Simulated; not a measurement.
# TiC: a test of stability by relaxation, part 2 of 4

The task, for TiC: break the symmetry and see whether a relaxation comes back.

DFT PBE, scalar-relativistic, plane waves, PAW. The steps go on from the part before.

### Step 7. Relaxing from there

The input, input.yaml:

```yaml
crystal:
  lattice:
    - [0.0, -2.1664615241, -2.1664615241]
    - [0.0, 2.1664615241, -2.1664615241]
    - [4.3329230482, 0.0, 0.0]
  atoms:
    - { symbol: Ti, position: [0.5108347304, 0.4480799947, 0.5495422396] }
    - { symbol: Ti, position: [-0.0108347304, 0.0519200053, -0.0495422396] }
    - { symbol: C, position: [0.4483621355, 0.4629643726, 0.0268281052] }
    - { symbol: C, position: [0.0516378645, 0.0370356274, 0.4731718948] }
basis:
  ecutwfc: 420
kpoints:
  mp_grid: { grid: [12, 12, 8] }
hamiltonian:
  xc: pbe
scf:
  occupations: { method: gaussian, width: 0.15 }
output:
  forces: true
  stress: true
  eigenvalues: true
relax:
  adjacent_minimum: "off"
  f_tol: 0.01
  max_steps: 80
  cell: { stress_tol: 0.1 }
```

The run is started by

```console
$ dft run input.yaml --threads 1 --pin off --max-ram 2560MiB --backend cpu --events-out ev --progress --plain --runs-dir out
```

The log of the run:

```text
Warning: RAYON_NUM_THREADS=1 ignored (pool sized by the plan → 1); use --threads N
Engine: dft, x86_64-unknown-linux-gnu
Pseudopotentials: kind: paw
Pseudopotential: Ti, paw, valence charge 12, recommended cutoff 420 eV (normal), Ti.paw
Pseudopotential: C, paw, valence charge 4, recommended cutoff 420 eV (normal), C.paw
Functional definition: PBE
  parameter kappa = 0.804
  parameter beta = 0.06672455060314922
  exchange = pbe_x(kappa = kappa, mu = beta*pi^2/3)
  correlation = pbe_c(beta = beta)
Crystal: 4 atoms, lattice volume = 40.674 Å³
Basis set: ecut = 420 eV, 799 PW (Γ), exchange–correlation on 48×48×60 points (8 copies of the dense FFT grid, shifted against one another)
Bands: 20, of which v1, the nominal top of the filled ones, is band 16 counted from 1 (15 counted from 0)
Symmetry: 2 space group operations
Space group: P-1 (ITA 2), of the structure as read, at distance tolerance 3.4e-5 Å
k-points: 580 of 1152
Non-local potential: Ti, projectors of the file, l = 0: 3, l = 1: 2, l = 2: 3, l = 3: 1
Non-local potential: C, projectors of the file, l = 0: 2, l = 1: 2, l = 2: 1
PAW form: soft (Blöchl's): semilocal exchange-correlation on the pseudo side does not see the compensation charge
PAW one-centre angular grid: Ti, 590 points (default); XC on 64 Gauss nodes
PAW one-centre angular grid: C, 110 points (default); XC on 64 Gauss nodes
Initial density: superposition of atomic densities (neutral atoms: chi_scale 0, normalization atom), corrected by the library's trained network
Initial wavefunctions: pseudopotential atomic-orbital guess
Functional: x = pbe(κ = 0.804, μ = 0.2195149727645171), c = pbe(β = 0.06672455060314922)
SCF iter   1: F=—  HF=-5502.261203 eV  |F-HF|=—  |Δ(HF+E_count)|=         —  Δρ=5.56e-3  dr2=7.13e-3  ethr=1.77e-3  ⟨swp⟩=4.5  Hψ=44598  notcnv=0
preconditioner: auto → Kerker (q_TF=auto, 2.621 Å⁻¹)  [metal: Δε(μ)=0.008 eV  Ē_g=6.543 eV  σ=0.150 eV  W_gap=0.03  n_scr=14 (ndim 8)  ℏωp=23.3 eV  f_vac=0.000  D(μ)=0.87/eV (n_scr^D=2)]
SCF iter   2: F=—  HF=-5502.260160 eV  |F-HF|=—  |Δ(HF+E_count)|=   1.04e-3  Δρ=3.04e-3  dr2=2.30e-3  ethr=2.23e-5  ⟨swp⟩=1.9  Hψ=17814  notcnv=0
SCF iter   3: F=—  HF=-5502.260053 eV  |F-HF|=—  |Δ(HF+E_count)|=   1.07e-4  Δρ=5.63e-4  dr2=1.29e-4  ethr=7.20e-6  ⟨swp⟩=2.6  Hψ=16010  notcnv=0
SCF iter   4: F=—  HF=-5502.260043 eV  |F-HF|=—  |Δ(HF+E_count)|=   9.54e-6  Δρ=1.43e-4  dr2=8.17e-6  ethr=4.04e-7  ⟨swp⟩=2.2  Hψ=15992  notcnv=0
SCF iter   5: F=—  HF=-5502.260009 eV  |F-HF|=—  |Δ(HF+E_count)|=   3.38e-5  Δρ=3.21e-5  dr2=5.46e-7  ethr=2.55e-8  ⟨swp⟩=2.0  Hψ=15226  notcnv=0
SCF iter   6: F=-5502.260009 eV  HF=-5502.260009 eV  |F-HF|=5.02e-9  |Δ(HF+E_count)|=   4.53e-9  Δρ=9.48e-6  dr2=2.75e-8  ethr=3.13e-10  ⟨swp⟩=5.0  Hψ=46277  notcnv=0
SCF 1 converged in 6 iterations: F = -5502.260009 eV  dr2 = 2.75e-8
relax step   1: F+E_penalty+E_count = -5502.26000947 eV  Δ(F+E_penalty+E_count) = +0.000e0 eV  max|allowed force component| = 5.007e0 eV/Å  Δτ_max = 0.0000 Å  P = +18.175 GPa  Ω = 40.674 Å³  (6 SCF iters, dr2 threshold 1.00e-7 eV, accepted)
Crystal: 4 atoms, lattice volume = 41.699 Å³
Basis set: ecut = 420 eV, 819 PW (Γ), exchange–correlation on 48×48×60 points (8 copies of the dense FFT grid, shifted against one another)
Initial density: handed on by an earlier stage of this run
Initial wavefunctions: those handed on with the density
iter 1 solved again at ethr=1.69e-3 eV; its pass at ethr=3.10e-3 eV (dr2=5.39e-1 eV) is discarded
SCF iter   1: F=—  HF=-5504.355007 eV  |F-HF|=—  |Δ(HF+E_count)|=         —  Δρ=3.34e-2  dr2=5.37e-1  ethr=1.69e-3  ⟨swp⟩=1.0  Hψ=80621  notcnv=0
preconditioner: auto → Kerker (q_TF=auto, 2.611 Å⁻¹)  [metal: Δε(μ)=0.035 eV  Ē_g=6.716 eV  σ=0.150 eV  W_gap=0.13  n_scr=14 (ndim 8)  ℏωp=23.0 eV  f_vac=0.000  D(μ)=0.35/eV (n_scr^D=0)]
SCF iter   2: F=—  HF=-5504.263182 eV  |F-HF|=—  |Δ(HF+E_count)|=   9.18e-2  Δρ=1.89e-2  dr2=2.13e-1  ethr=1.68e-3  ⟨swp⟩=2.0  Hψ=13886  notcnv=0
SCF iter   3: F=—  HF=-5504.202999 eV  |F-HF|=—  |Δ(HF+E_count)|=   6.02e-2  Δρ=4.08e-3  dr2=1.58e-2  ethr=6.65e-4  ⟨swp⟩=2.0  Hψ=17740  notcnv=0
SCF iter   4: F=—  HF=-5504.198831 eV  |F-HF|=—  |Δ(HF+E_count)|=   4.17e-3  Δρ=1.74e-3  dr2=1.65e-3  ethr=4.95e-5  ⟨swp⟩=2.0  Hψ=15168  notcnv=0
SCF iter   5: F=—  HF=-5504.198493 eV  |F-HF|=—  |Δ(HF+E_count)|=   3.38e-4  Δρ=2.82e-4  dr2=2.40e-5  ethr=5.16e-6  ⟨swp⟩=2.0  Hψ=15124  notcnv=0
SCF iter   6: F=—  HF=-5504.198478 eV  |F-HF|=—  |Δ(HF+E_count)|=   1.50e-5  Δρ=6.44e-5  dr2=1.36e-6  ethr=7.51e-8  ⟨swp⟩=2.0  Hψ=16737  notcnv=0
SCF iter   7: F=-5504.198478 eV  HF=-5504.198478 eV  |F-HF|=2.79e-8  |Δ(HF+E_count)|=   5.63e-8  Δρ=1.56e-5  dr2=8.90e-8  ethr=1.25e-9  ⟨swp⟩=5.1  Hψ=53804  notcnv=0
SCF 2 converged in 7 iterations: F = -5504.198478 eV  dr2 = 8.90e-8
relax step   2: F+E_penalty+E_count = -5504.19847825 eV  Δ(F+E_penalty+E_count) = -1.938e0 eV  max|allowed force component| = 1.591e0 eV/Å  Δτ_max = 0.1983 Å  P = -0.780 GPa  Ω = 41.699 Å³  energy of the carried Pulay correction = -1.717e-3 eV  (7 SCF iters, dr2 threshold 4.00e-7 eV, accepted)
Crystal: 4 atoms, lattice volume = 40.180 Å³
Basis set: ecut = 420 eV, 791 PW (Γ), exchange–correlation on 48×48×60 points (8 copies of the dense FFT grid, shifted against one another)
iter 1 solved again at ethr=1.27e-3 eV; its pass at ethr=3.10e-3 eV (dr2=4.05e-1 eV) is discarded
SCF iter   1: F=—  HF=-5504.681782 eV  |F-HF|=—  |Δ(HF+E_count)|=         —  Δρ=2.95e-2  dr2=4.07e-1  ethr=1.27e-3  ⟨swp⟩=1.0  Hψ=78001  notcnv=0
preconditioner: auto → Kerker (q_TF=auto, 2.627 Å⁻¹)  [metal: Δε(μ)=0.041 eV  Ē_g=6.917 eV  σ=0.150 eV  W_gap=0.15  n_scr=14 (ndim 8)  ℏωp=23.4 eV  f_vac=0.000  D(μ)=0.48/eV (n_scr^D=2)]
SCF iter   2: F=—  HF=-5504.588546 eV  |F-HF|=—  |Δ(HF+E_count)|=   9.32e-2  Δρ=1.57e-2  dr2=1.34e-1  ethr=1.27e-3  ⟨swp⟩=2.1  Hψ=16331  notcnv=0
SCF iter   3: F=—  HF=-5504.544916 eV  |F-HF|=—  |Δ(HF+E_count)|=   4.36e-2  Δρ=4.65e-3  dr2=1.56e-2  ethr=4.17e-4  ⟨swp⟩=2.0  Hψ=18239  notcnv=0
SCF iter   4: F=—  HF=-5504.539980 eV  |F-HF|=—  |Δ(HF+E_count)|=   4.94e-3  Δρ=1.40e-3  dr2=7.62e-4  ethr=4.86e-5  ⟨swp⟩=2.0  Hψ=16056  notcnv=0
SCF iter   5: F=—  HF=-5504.539861 eV  |F-HF|=—  |Δ(HF+E_count)|=   1.19e-4  Δρ=2.53e-4  dr2=3.26e-5  ethr=2.38e-6  ⟨swp⟩=2.2  Hψ=15910  notcnv=0
SCF iter   6: F=—  HF=-5504.539838 eV  |F-HF|=—  |Δ(HF+E_count)|=   2.23e-5  Δρ=7.41e-5  dr2=2.14e-6  ethr=1.02e-7  ⟨swp⟩=2.3  Hψ=18602  notcnv=0
SCF iter   7: F=-5504.539838 eV  HF=-5504.539838 eV  |F-HF|=8.74e-8  |Δ(HF+E_count)|=   2.03e-8  Δρ=1.77e-5  dr2=1.46e-7  ethr=1.25e-9  ⟨swp⟩=5.2  Hψ=52472  notcnv=0
SCF 3 converged in 7 iterations: F = -5504.539838 eV  dr2 = 1.46e-7
relax step   3: F+E_penalty+E_count = -5504.53983834 eV  Δ(F+E_penalty+E_count) = -3.414e-1 eV  max|allowed force component| = 2.465e-2 eV/Å  Δτ_max = 0.1254 Å  P = +3.197 GPa  Ω = 40.180 Å³  energy of the carried Pulay correction = +8.413e-4 eV  (7 SCF iters, dr2 threshold 4.00e-7 eV, accepted)
Crystal: 4 atoms, lattice volume = 40.867 Å³
iter 1 solved again at ethr=3.11e-5 eV; its pass at ethr=3.10e-3 eV (dr2=9.96e-3 eV) is discarded
SCF iter   1: F=—  HF=-5504.548903 eV  |F-HF|=—  |Δ(HF+E_count)|=         —  Δρ=4.53e-3  dr2=1.01e-2  ethr=3.11e-5  ⟨swp⟩=1.0  Hψ=68382  notcnv=0
preconditioner: auto → Kerker (q_TF=auto, 2.619 Å⁻¹)  [metal: Δε(μ)=0.059 eV  Ē_g=6.719 eV  σ=0.150 eV  W_gap=0.21  n_scr=14 (ndim 8)  ℏωp=23.2 eV  f_vac=0.000  D(μ)=0.52/eV (n_scr^D=2)]
SCF iter   2: F=—  HF=-5504.547079 eV  |F-HF|=—  |Δ(HF+E_count)|=   1.82e-3  Δρ=1.67e-3  dr2=1.21e-3  ethr=3.11e-5  ⟨swp⟩=2.0  Hψ=14097  notcnv=0
SCF iter   3: F=—  HF=-5504.546770 eV  |F-HF|=—  |Δ(HF+E_count)|=   3.09e-4  Δρ=4.83e-4  dr2=9.20e-5  ethr=3.77e-6  ⟨swp⟩=2.1  Hψ=14595  notcnv=0
SCF iter   4: F=—  HF=-5504.546731 eV  |F-HF|=—  |Δ(HF+E_count)|=   4.00e-5  Δρ=1.01e-4  dr2=3.31e-6  ethr=2.87e-7  ⟨swp⟩=2.3  Hψ=15815  notcnv=0
iter 5 did not close the SCF: its close was put off for the readings that it lacked (scf_convergence_deferred on its scf_iter line)
SCF iter   5: F=-5504.546730 eV  HF=-5504.546730 eV  |F-HF|=7.53e-8  |Δ(HF+E_count)|=   1.15e-7  Δρ=2.67e-5  dr2=2.21e-7  ethr=1.04e-8  ⟨swp⟩=2.3  Hψ=16261  notcnv=0
SCF iter   6: F=-5504.546730 eV  HF=-5504.546730 eV  |F-HF|=8.80e-10  |Δ(HF+E_count)|=   1.35e-8  Δρ=3.42e-6  dr2=4.36e-9  ethr=6.90e-10  ⟨swp⟩=2.1  Hψ=36630  notcnv=0
SCF 4 converged in 6 iterations: F = -5504.546730 eV  dr2 = 4.36e-9
relax step   4: F+E_penalty+E_count = -5504.54673040 eV  Δ(F+E_penalty+E_count) = -6.892e-3 eV  max|allowed force component| = 2.321e-3 eV/Å  Δτ_max = 0.0017 Å  P = -1.184 GPa  Ω = 40.867 Å³  energy of the carried Pulay correction = -3.274e-4 eV  (6 SCF iters, dr2 threshold 4.00e-7 eV, accepted)
Crystal: 4 atoms, lattice volume = 40.672 Å³
iter 1 solved again at ethr=2.09e-6 eV; its pass at ethr=3.10e-3 eV (dr2=6.67e-4 eV) is discarded
SCF iter   1: F=—  HF=-5504.548160 eV  |F-HF|=—  |Δ(HF+E_count)|=         —  Δρ=1.16e-3  dr2=6.93e-4  ethr=2.09e-6  ⟨swp⟩=2.4  Hψ=67131  notcnv=0
preconditioner: auto → Kerker (q_TF=auto, 2.621 Å⁻¹)  [metal: Δε(μ)=0.077 eV  Ē_g=6.777 eV  σ=0.150 eV  W_gap=0.27  n_scr=14 (ndim 8)  ℏωp=23.3 eV  f_vac=0.000  D(μ)=0.51/eV (n_scr^D=2)]
SCF iter   2: F=—  HF=-5504.548044 eV  |F-HF|=—  |Δ(HF+E_count)|=   1.16e-4  Δρ=3.55e-4  dr2=5.86e-5  ethr=2.09e-6  ⟨swp⟩=2.0  Hψ=14651  notcnv=0
SCF iter   3: F=—  HF=-5504.548014 eV  |F-HF|=—  |Δ(HF+E_count)|=   2.99e-5  Δρ=9.27e-5  dr2=2.68e-6  ethr=1.83e-7  ⟨swp⟩=2.0  Hψ=14812  notcnv=0
iter 4 did not close the SCF: its close was put off for the readings that it lacked (scf_convergence_deferred on its scf_iter line)
SCF iter   4: F=-5504.548014 eV  HF=-5504.548014 eV  |F-HF|=5.00e-8  |Δ(HF+E_count)|=   1.22e-7  Δρ=2.17e-5  dr2=1.42e-7  ethr=8.36e-9  ⟨swp⟩=2.0  Hψ=15012  notcnv=0
iter 5 did not close the SCF: its close was put off for the readings that it lacked (scf_convergence_deferred on its scf_iter line)
SCF iter   5: F=-5504.548014 eV  HF=-5504.548014 eV  |F-HF|=7.00e-9  |Δ(HF+E_count)|=   1.13e-8  Δρ=5.66e-6  dr2=1.36e-8  ethr=4.43e-10  ⟨swp⟩=2.0  Hψ=15481  notcnv=0
SCF iter   6: F=-5504.548014 eV  HF=-5504.548014 eV  |F-HF|=1.00e-11  |Δ(HF+E_count)|=  4.84e-10  Δρ=7.28e-7  dr2=1.75e-10  ethr=4.25e-11  ⟨swp⟩=1.1  Hψ=30359  notcnv=0
SCF 5 converged in 6 iterations: F = -5504.548014 eV  dr2 = 1.75e-10
relax step   5: F+E_penalty+E_count = -5504.54801363 eV  Δ(F+E_penalty+E_count) = -1.283e-3 eV  max|allowed force component| = 4.763e-4 eV/Å  Δτ_max = 0.0002 Å  P = +0.016 GPa  Ω = 40.672 Å³  energy of the carried Pulay correction = +3.461e-6 eV  (6 SCF iters, dr2 threshold 4.00e-7 eV, accepted)
Initial wavefunctions: pseudopotential atomic-orbital guess (no wavefunctions were taken with the density)
iter 1 solved again at ethr=2.16e-9 eV; its pass at ethr=3.10e-3 eV (dr2=6.92e-7 eV) is discarded
SCF iter   1: F=—  HF=-5504.548019 eV  |F-HF|=—  |Δ(HF+E_count)|=         —  Δρ=4.07e-6  dr2=2.58e-9  ethr=2.16e-9  ⟨swp⟩=3.3  Hψ=80997  notcnv=0
preconditioner: auto → Kerker (q_TF=auto, 2.621 Å⁻¹)  [metal: Δε(μ)=0.080 eV  Ē_g=6.770 eV  σ=0.150 eV  W_gap=0.28  n_scr=14 (ndim 8)  ℏωp=23.3 eV  f_vac=0.000  D(μ)=0.51/eV (n_scr^D=2)]
SCF iter   2: F=—  HF=-5504.548001 eV  |F-HF|=—  |Δ(HF+E_count)|=   1.74e-5  Δρ=2.53e-6  dr2=1.56e-9  ethr=8.08e-12  ⟨swp⟩=3.2  Hψ=24254  notcnv=0
SCF iter   3: F=—  HF=-5504.548001 eV  |F-HF|=—  |Δ(HF+E_count)|=  1.58e-10  Δρ=1.72e-6  dr2=5.73e-10  ethr=4.87e-12  ⟨swp⟩=1.1  Hψ=11643  notcnv=0
iter 4 did not close the SCF: its close was put off for the readings that it lacked (scf_convergence_deferred on its scf_iter line)
SCF iter   4: F=-5504.548001 eV  HF=-5504.548001 eV  |F-HF|=6.37e-12  |Δ(HF+E_count)|=  3.07e-10  Δρ=2.57e-7  dr2=1.24e-11  ethr=1.79e-12  ⟨swp⟩=2.0  Hψ=15597  notcnv=0
iter 5 did not close the SCF: its close was put off for the readings that it lacked (scf_convergence_deferred on its scf_iter line)
SCF iter   5: F=-5504.548001 eV  HF=-5504.548001 eV  |F-HF|=9.09e-13  |Δ(HF+E_count)|=  1.82e-12  Δρ=2.63e-7  dr2=1.35e-11  ethr=1.00e-12  ⟨swp⟩=1.0  Hψ=11600  notcnv=0
iter 6 did not close the SCF: its close was put off for the readings that it lacked (scf_convergence_deferred on its scf_iter line)
SCF iter   6: F=-5504.548001 eV  HF=-5504.548001 eV  |F-HF|=9.09e-13  |Δ(HF+E_count)|=  5.46e-12  Δρ=1.31e-7  dr2=2.28e-12  ethr=1.00e-12  ⟨swp⟩=1.0  Hψ=11600  notcnv=0
iter 7 did not close the SCF: its close was put off for the readings that it lacked (scf_convergence_deferred on its scf_iter line)
SCF iter   7: F=-5504.548001 eV  HF=-5504.548001 eV  |F-HF|=9.09e-13  |Δ(HF+E_count)|=    0.00e0  Δρ=6.84e-8  dr2=1.02e-12  ethr=1.00e-12  ⟨swp⟩=1.0  Hψ=11600  notcnv=0
SCF iter   8: F=-5504.548001 eV  HF=-5504.548001 eV  |F-HF|=9.09e-13  |Δ(HF+E_count)|=  1.82e-12  Δρ=4.17e-8  dr2=2.99e-13  ethr=1.00e-12  ⟨swp⟩=1.1  Hψ=25608  notcnv=0
SCF 6 converged in 8 iterations: F = -5504.548001 eV  dr2 = 2.99e-13
relax step   6: F+E_penalty+E_count = -5504.54800149 eV  Δ(F+E_penalty+E_count) = +1.214e-5 eV  max|allowed force component| = 4.782e-4 eV/Å  Δτ_max = 0.0000 Å  P = +0.015 GPa  Ω = 40.672 Å³  stress off target by 2.72e-2 GPa  SCF on the basis re-selected at this cell (its energy is not comparable with the rows above)  (8 SCF iters)
basis re-selected at this cell: Δ(F+E_penalty+E_count) = +1.214e-5 eV, ΔP = -0.002 GPa vs the last step (what re-selecting the basis moved, of the pressure what is left beyond the Pulay correction that the steps carried, after the strain that the cell walked since its last selection, with what the two solves' SCF thresholds leave and, on support functions, any second-order correction that the steps lacked; it is no measure of the basis error at this ecutwfc). This SCF's stress stands 2.72e-2 GPa from its target on what of the cell is left free (relax.cell.stress_tol is 1.00e-1 GPa) and its largest allowed force component is 4.78e-4 eV/Å (relax.f_tol is 1.00e-2 eV/Å): within both
SCF converged after 8 iterations
Free energy (F): -5504.548001 eV
Harris-Foulkes:  -5504.548001 eV  (|F-HF|=9.09e-13)
Internal energy: -5504.542239 eV  (E = F + TS)
E sigma→0 (E₀):  -5504.545120 eV
Entropy (-TS):   -0.005762 eV (-1.441 meV/atom)
Fermi energy:    14.698155 eV
--- Per-component energies (eV) ---
  E_band       = -222.382670
  E_kinetic    = 724.550596
  E_local      = -1551.967714  (includes V_loc(G=0)·N_el)
  E_nonlocal   = 63.910540
  E_hartree    = 629.854849
  E_xc         = -294.809521
  E_vxc        = -368.160675  (∫ρ·V_xc dr)
  E_paw        = -2290.462085  (= ΣΔE_a)
  E_vpaw       = -350.425429  (= ΣTr[D̂ρ^β])
  E_aug_tail   = 0.000302  (compensation charges beyond the density's cutoff)
  E_ewald      = -2785.619206
  E_smearing   = -0.005762  (= −TS)
  E_closure    = 0.000000  (closes the sum)
  Σ components = -5504.548001   (vs F -5504.548001, Δ=0.00e0)
--- Forces (eV/Å), atoms counted from 1 ---
  atom   1  Ti    -0.00025370    -0.00047819    -0.00006262
  atom   2  Ti     0.00025370     0.00047819     0.00006262
  atom   3  C     -0.00022031    -0.00045971    -0.00014262
  atom   4  C      0.00022031     0.00045971     0.00014262
  max |Σ_I F_I| component: 0.00e0 eV/Å
--- Stress (GPa, compression-positive) ---
        0.016185       0.006167      -0.000634
        0.006167       0.013551      -0.010884
       -0.000634      -0.010884       0.014719
  P = ⅓ Tr σ = 0.0148 GPa (0.148 kbar)
--- Band table (eV; the first three rows and the last of 580) ---
  k-point 0: bands = ["-41.8730", "-41.7758", "-18.3424", "-18.0764", "-18.0763", "-17.9080", "-17.9079", "-17.9069", "2.2809", "4.5627", "11.2487", "13.0643", "14.6372", "14.6380", "15.3746", "15.3752", "15.3757", "16.3495", "16.3500", "16.3516"]
  k-point 1: bands = ["-41.8694", "-41.7795", "-18.3274", "-18.0700", "-18.0699", "-17.9251", "-17.9144", "-17.9144", "2.3983", "4.5489", "11.1037", "13.1354", "14.5703", "14.5711", "14.8303", "15.0801", "15.0807", "15.2637", "16.4332", "16.7432"]
  k-point 2: bands = ["-41.8589", "-41.7901", "-18.2839", "-18.0518", "-18.0517", "-17.9762", "-17.9327", "-17.9326", "2.7313", "4.4615", "10.8490", "13.3433", "13.3760", "14.4228", "14.4235", "14.6728", "14.6734", "14.9594", "16.5341", "17.2373"]
  k-point 579: bands = ["-41.7758", "-41.7758", "-18.2106", "-18.2106", "-18.2105", "-18.2105", "-18.0826", "-18.0826", "5.1585", "5.1585", "11.5357", "11.5357", "11.5361", "11.5361", "11.9733", "11.9733", "17.4719", "17.4719", "17.4723", "17.4723"]
--- Relaxed structure (5 steps of the walk, 5 accepted, 1 SCFs on fresh bases) ---
  F+E_penalty+E_count = -5504.54800149 eV   max|allowed force component| = 4.782e-4 eV/Å   (the final SCF, on the basis selected at the relaxed cell)
  cell:  # Å, volume = 40.6716 Å³
    - [3.450066732444986e-5, -2.1666427680355502, -2.1666363415071443]
    - [-4.232895197847075e-5, 2.1665053516612796, -2.1664989251328737]
    - [4.332268305703575, -7.682961930292061e-5, 7.828284654020888e-6]
  atoms:
    - { symbol: Ti, position: [0.499992345688811, 0.5000061406448089, 0.5000026133500538] }
    - { symbol: Ti, position: [7.65431118912812e-6, -6.1406448088036674e-6, -2.6133500539099597e-6] }
    - { symbol: C, position: [0.49998879362187176, 0.5000056710684687, 3.3044323301235705e-6] }
    - { symbol: C, position: [1.1206378128083853e-5, -5.671068468768095e-6, 0.4999966955676699] }
```

It took 2 min on 1 thread of Intel Xeon Platinum 8488C (Sapphire Rapids), shared host; peak memory 0.74 GiB.

The steps of the relaxation:

```csv
step,energy from step 1 (eV/cell),largest force component (eV/Å),pressure (GPa),volume (Å³)
1,0.0000,5.0066,18.18,40.67
2,-1.9385,1.5907,-0.78,41.70
3,-2.2798,0.0246,3.20,40.18
4,-2.2867,0.0023,-1.18,40.87
5,-2.2880,0.0005,0.02,40.67
6,-2.2880,0.0005,0.01,40.67
```

Step 1 is the start. Step 6 repeats the geometry before it on a plane-wave basis chosen anew for that cell, so its energy need not be comparable with the rows above.

|  | before | after | change |
| --- | --- | --- | --- |
| a (Å) | 3.064 | 3.064 | 0.0 % |
| b (Å) | 3.064 | 3.064 | 0.0 % |
| c (Å) | 4.333 | 4.332 | 0.0 % |
| volume (Å³/atom) | 10.17 | 10.17 | 0.0 % |
| shortest distance (Å) | 1.917 | 2.166 | +13.0 % |
| space group (0.01 Å) | P-1 | Fm-3m | changed |

### Step 8. A run with other settings

The input, input.yaml:

```yaml
crystal:
  lattice:
    - [3.45007e-05, -2.166642768, -2.1666363415]
    - [-4.2329e-05, 2.1665053517, -2.1664989251]
    - [4.3322683057, -7.68296e-05, 7.8283e-06]
  atoms:
    - { symbol: Ti, position: [0.4999923457, 0.5000061406, 0.5000026134] }
    - { symbol: Ti, position: [7.6543e-06, -6.1406e-06, -2.6134e-06] }
    - { symbol: C, position: [0.4999887936, 0.5000056711, 3.3044e-06] }
    - { symbol: C, position: [1.12064e-05, -5.6711e-06, 0.4999966956] }
basis:
  ecutwfc: "500 eV"
kpoints:
  mp_grid: { grid: [12, 12, 8] }
hamiltonian:
  xc: pbe
scf:
  occupations: { method: gaussian, width: 0.15 }
  convergence: { dr2_threshold: 0.0001 }
output:
  forces: true
  eigenvalues: true
  stress: true
```

The run is started by

```console
$ dft run input.yaml --threads 1 --pin off --max-ram 2560MiB --backend cpu --events-out ev --progress --plain --runs-dir out
```

The log of the run, cut to the lines that bear on the results:

```text
Warning: 6 symmetry operations that the atoms keep within the bar at which the run's group was sought (crystal.symmetry.tolerance 1.0e-5, or twice it) were not taken beside the 2 unitary ones that the detection took (of a slab, those that keep its plane). If the more symmetric cell is [...]
Warning: scf.convergence.dr2_threshold = 1e-4 eV is looser than this run's default, which is 1e-7 eV or tighter. The error in the forces grows as the threshold's square root, so leave the key out unless less accurate forces are enough
Warning: output.stress: scf.convergence.dr2_threshold = 1e-4 eV is looser than the 4e-10 eV advised for a printed stress (1e-10 eV for each atom of the cell: 4). What an SCF threshold leaves in a stress goes as its square root, and in the free energy as the threshold itself, and one [...]
Warning: RAYON_NUM_THREADS=1 ignored (pool sized by the plan → 1); use --threads N
[...]
SCF converged after 6 iterations
Free energy (F): -5504.555496 eV
[...]
E sigma→0 (E₀):  -5504.552617 eV
Entropy (-TS):   -0.005759 eV (-1.440 meV/atom)
Fermi energy:    14.697424 eV
[...]
--- Forces (eV/Å), atoms counted from 1 ---
  atom   1  Ti    -0.00025366    -0.00047861    -0.00006236
  atom   2  Ti     0.00025366     0.00047861     0.00006236
  atom   3  C     -0.00022046    -0.00045971    -0.00014274
  atom   4  C      0.00022046     0.00045971     0.00014274
[...]
--- Stress (GPa, compression-positive) ---
       -0.017341       0.006165      -0.000628
        0.006165      -0.020071      -0.010892
       -0.000628      -0.010892      -0.018906
  P = ⅓ Tr σ = -0.0188 GPa (-0.188 kbar)
--- Band table (eV; the first three rows and the last of 580) ---
  k-point 0: bands = ["-41.8743", "-41.7770", "-18.3435", "-18.0775", "-18.0774", "-17.9091", "-17.9091", "-17.9080", "2.2811", "4.5632", "11.2480", "13.0638", "14.6359", "14.6368", "15.3740", "15.3746", "15.3751", "16.3491", "16.3496", "16.3512"]
[...]
```

Run time: 17 s. Hardware: 1 thread of Intel Xeon Platinum 8488C (Sapphire Rapids), shared host; peak memory 0.76 GiB.

### Step 9. Can this result be trusted?

The program finished normally, with warnings (force scf threshold loose, near symmetry operations not taken, stress scf threshold loose). Its log warns: «6 symmetry operations that the atoms keep within the bar at which the run's group was sought (crystal.symmetry.tolerance 1.0e-5 ...»

The threshold asked is loose, but the program put off the close and ended at dr2 = 5.8e-10, so little accuracy was lost here.

To undo it: delete scf.convergence.dr2_threshold (the default then holds).

| run | ending | energy change | pressure (GPa) | gap (eV) | force (eV/Å) | cycles | time |
| --- | --- | --- | --- | --- | --- | --- | --- |
| step 7 | converged | 0 | 0.0 | 0.00 | 0.00 | - | 2 min |
| altered | converged | -1.9 meV/atom | 0.0 | 0.00 | 0.00 | 6 | 17 s |

Changing the cutoff and convergence setting moves the energy by -1.9 meV/atom. More plane waves (500 against 420 eV) lower the energy, so the reference carries about that much basis error.

(Continued in part 3 of 4.)
